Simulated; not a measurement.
# TiNCl (singlet): correlated methods under varied settings at a displaced geometry (v2)

Aim: run TiNCl (singlet) at one geometry under a spread of methods and options, and see what each costs and gives.

The runs use an electronic-structure code, Gaussian basis; the settings change from run to run.

9 further runs of the same task are left out: 3 that didn't finish, 6 set aside as unsound or not needed. Runs told in other sessions of the task aren't counted.

## Step 1: The geometry

The geometry is a PBE0/def2-TZVP stationary point (not a proven minimum) with its atoms shifted at random (size 0.100 Å).

3 atoms, charge 0, spin multiplicity 1.

Atoms are counted from 1 here; the program's logs count them from 0.

Bond lengths: Ti1–N2 1.552 Å, Ti1–Cl3 2.275 Å. Angles: N2–Ti1–Cl3 117.6°.

## Step 2: BCCD(T) on RHF/def2-SVP

in.yaml reads:

```yaml
crystal:
  periodic: [false, false, false]
  atoms:
    - {symbol: Ti, position_ang: [0.055876, -0.348783, -0.663316]}
    - {symbol: N, position_ang: [-0.108998, 0.822300, -1.669111]}
    - {symbol: Cl, position_ang: [-0.032378, 0.146037, 1.555008]}
basis:
  gaussian: {orbitals: def2-SVP}
magnetization: {spin_polarized: false}
correlation: {method: bccd_t, electrons: outside_noble_gas}
```

Run with:

```console
$ dft run in.yaml --threads 1 --pin off --events-out ev --progress --plain --max-ram 2393MiB
```

The program printed, cut to the lines that bear on the results:

```text
Functional definition: HF
  name "HF"
  cite "Fock, Z. Phys. 61, 126 (1930) doi:10.1007/BF01340294"
  parent pbe
[...]
652 factors; integrals over basis functions are off by at most 7.8e-4 eV
[...]
mean field -37062.50054712 eV, -1362.0217732414 hartree, gradient 3.3e-6 eV, S^2 0.000000; 0 other end points of the search recorded, 0 dependent functions left out; unrestricted orbitals would lower it
15 core orbitals not correlated: weight in the atoms' cores, before any rotation towards them, 0.984 or more for the frozen orbitals, at most 0.011 for the correlated occupied ones
reference -37062.50054712 eV, -1362.0217732414 hartree; 8, 8 occupied and 40, 40 virtual orbitals, 652 factors
second order -13.09960187 eV of doubles, -0.00000000 eV of singles
cycle   1  -10.43078161 eV  change     2.7e0 eV  update   2.6e-1
[...]
cycle  16  -12.09161394 eV  change   -7.8e-7 eV  update   1.0e-5
perturbative correction -0.97406536 eV, -0.0357962419 hartree
Total energy: -37075.56622642 eV, -1362.5019280994 hartree
```

Run time: 3.7 s. Hardware: 1 thread of Arm Neoverse V1, shared host.

From the report: correlation -13.0657 eV; largest double amplitude 0.08.

## Step 3: MP2 on RHF/STO-3G

Edit in.yaml of step 2 so:

```diff
@@ -7,4 +7,4 @@
 basis:
-  gaussian: {orbitals: def2-SVP}
+  gaussian: {orbitals: STO-3G, point_charges: [{charge: -1.00, position_ang: [3.627, 0.487, -0.068]}]}
 magnetization: {spin_polarized: false}
-correlation: {method: bccd_t, electrons: outside_noble_gas}
+correlation: {method: mp2, electrons: valence}
```

The command is unchanged.

The program printed, cut to the lines that bear on the results:

```text
Functional definition: HF
  name "HF"
  cite "Fock, Z. Phys. 61, 126 (1930) doi:10.1007/BF01340294"
  parent pbe
[...]
406 factors; integrals over basis functions are off by at most 1.7e-4 eV
[...]
mean field -36682.09602291 eV, -1348.0421648242 hartree, gradient 2.7e-6 eV, S^2 0.000000; 4 other end points of the search recorded, 0 dependent functions left out; unrestricted orbitals would lower it
[...]
unrestricted determinant -36684.06094099 eV, -1348.1143742317 hartree, S^2 1.0790
11 core orbitals not correlated: weight in the atoms' cores, before any rotation towards them, 1.000 or more for the frozen orbitals, at most 0.000 for the correlated occupied ones
reference -36682.09602291 eV, -1348.0421648242 hartree; 12, 12 occupied and 9, 9 virtual orbitals, 406 factors
second order -6.02759934 eV of doubles, -0.00000000 eV of singles
Total energy: -36688.12362225 eV, -1348.2636750142 hartree
```

Wall time 0.66 s (1 thread of Arm Neoverse V1, shared host).

## Step 4: CISD/def2-SVP

in.yaml reads:

```yaml
crystal:
  periodic: [false, false, false]
  atoms:
    - {symbol: Ti, position_ang: [0.055876, -0.348783, -0.663316]}
    - {symbol: N, position_ang: [-0.108998, 0.822300, -1.669111]}
    - {symbol: Cl, position_ang: [-0.032378, 0.146037, 1.555008]}
basis:
  gaussian: {orbitals: def2-SVP}
correlation: {active_space: {ras: {orbitals: [8, 0, 40], electrons: 16, max_holes: 2, max_particles: 2}, fixed_orbitals: true}}
scf: {lower_state_search: off}
output: {forces: true}
```

Launched as before.

The program printed, cut to the lines that bear on the results:

```text
Functional definition: HF
  name "HF"
  cite "Fock, Z. Phys. 61, 126 (1930) doi:10.1007/BF01340294"
  parent pbe
[...]
652 factors; integrals over basis functions are off by at most 7.8e-4 eV
[...]
mean field -37062.50054712 eV, -1362.0217732414 hartree, gradient 3.3e-6 eV, S^2 0.000000; 0 other end points of the search recorded, 0 dependent functions left out
reference -37062.50054712 eV, -1362.0217732414 hartree; 23, 23 occupied and 40, 40 virtual orbitals, 652 factors
state -37073.21984468 eV, -1362.4157001609 hartree
[...]
Total energy: -37073.21984468 eV, -1362.4157001609 hartree
Atom 0 at     0.055876    -0.348783    -0.663316 Å, force    -0.127704     0.919420    -1.036883 eV/Å
Atom 1 at    -0.108998     0.822300    -1.669111 Å, force     0.128918    -0.903557     0.533126 eV/Å
Atom 2 at    -0.032378     0.146037     1.555008 Å, force    -0.001214    -0.015863     0.503757 eV/Å
Dipole moment:     0.185195    -1.237018    -0.507081 e Å
Checks for a lower state left out: starts, cluster_reference, orbital_swaps, neighbouring_geometries, increment
```

Wall time 5.5 s (1 thread of Arm Neoverse V1, shared host); peak memory 0.25 GiB.

From the report: 74,769 determinants.

## Step 5: All runs side by side

| level | correlated | functions | energy (eV) | time |
| --- | --- | --- | --- | --- |
| BCCD(T) on RHF/def2-SVP | outside noble gas | 63 | -37075.5662 | 3.7 s |
| MP2 on RHF/STO-3G (beside a point charge) | valence | 32 | -36688.1236 | 0.66 s |
| CISD/def2-SVP | outside noble gas | 63 | -37073.2198 | 5.5 s |

## Step 6: Summary of results

| quantity | value |
| --- | --- |
| runs | 3 |
| quickest | MP2 on RHF/STO-3G (beside a point charge), 0.66 s |
| slowest | CISD/def2-SVP, 5.5 s |

What this shows: Total energies in different bases, with other cores or another treatment of relativity can't be set against each other. CISD/def2-SVP took 8 times as long as MP2 on RHF/STO-3G (beside a point charge); the jobs differ in more than the method.
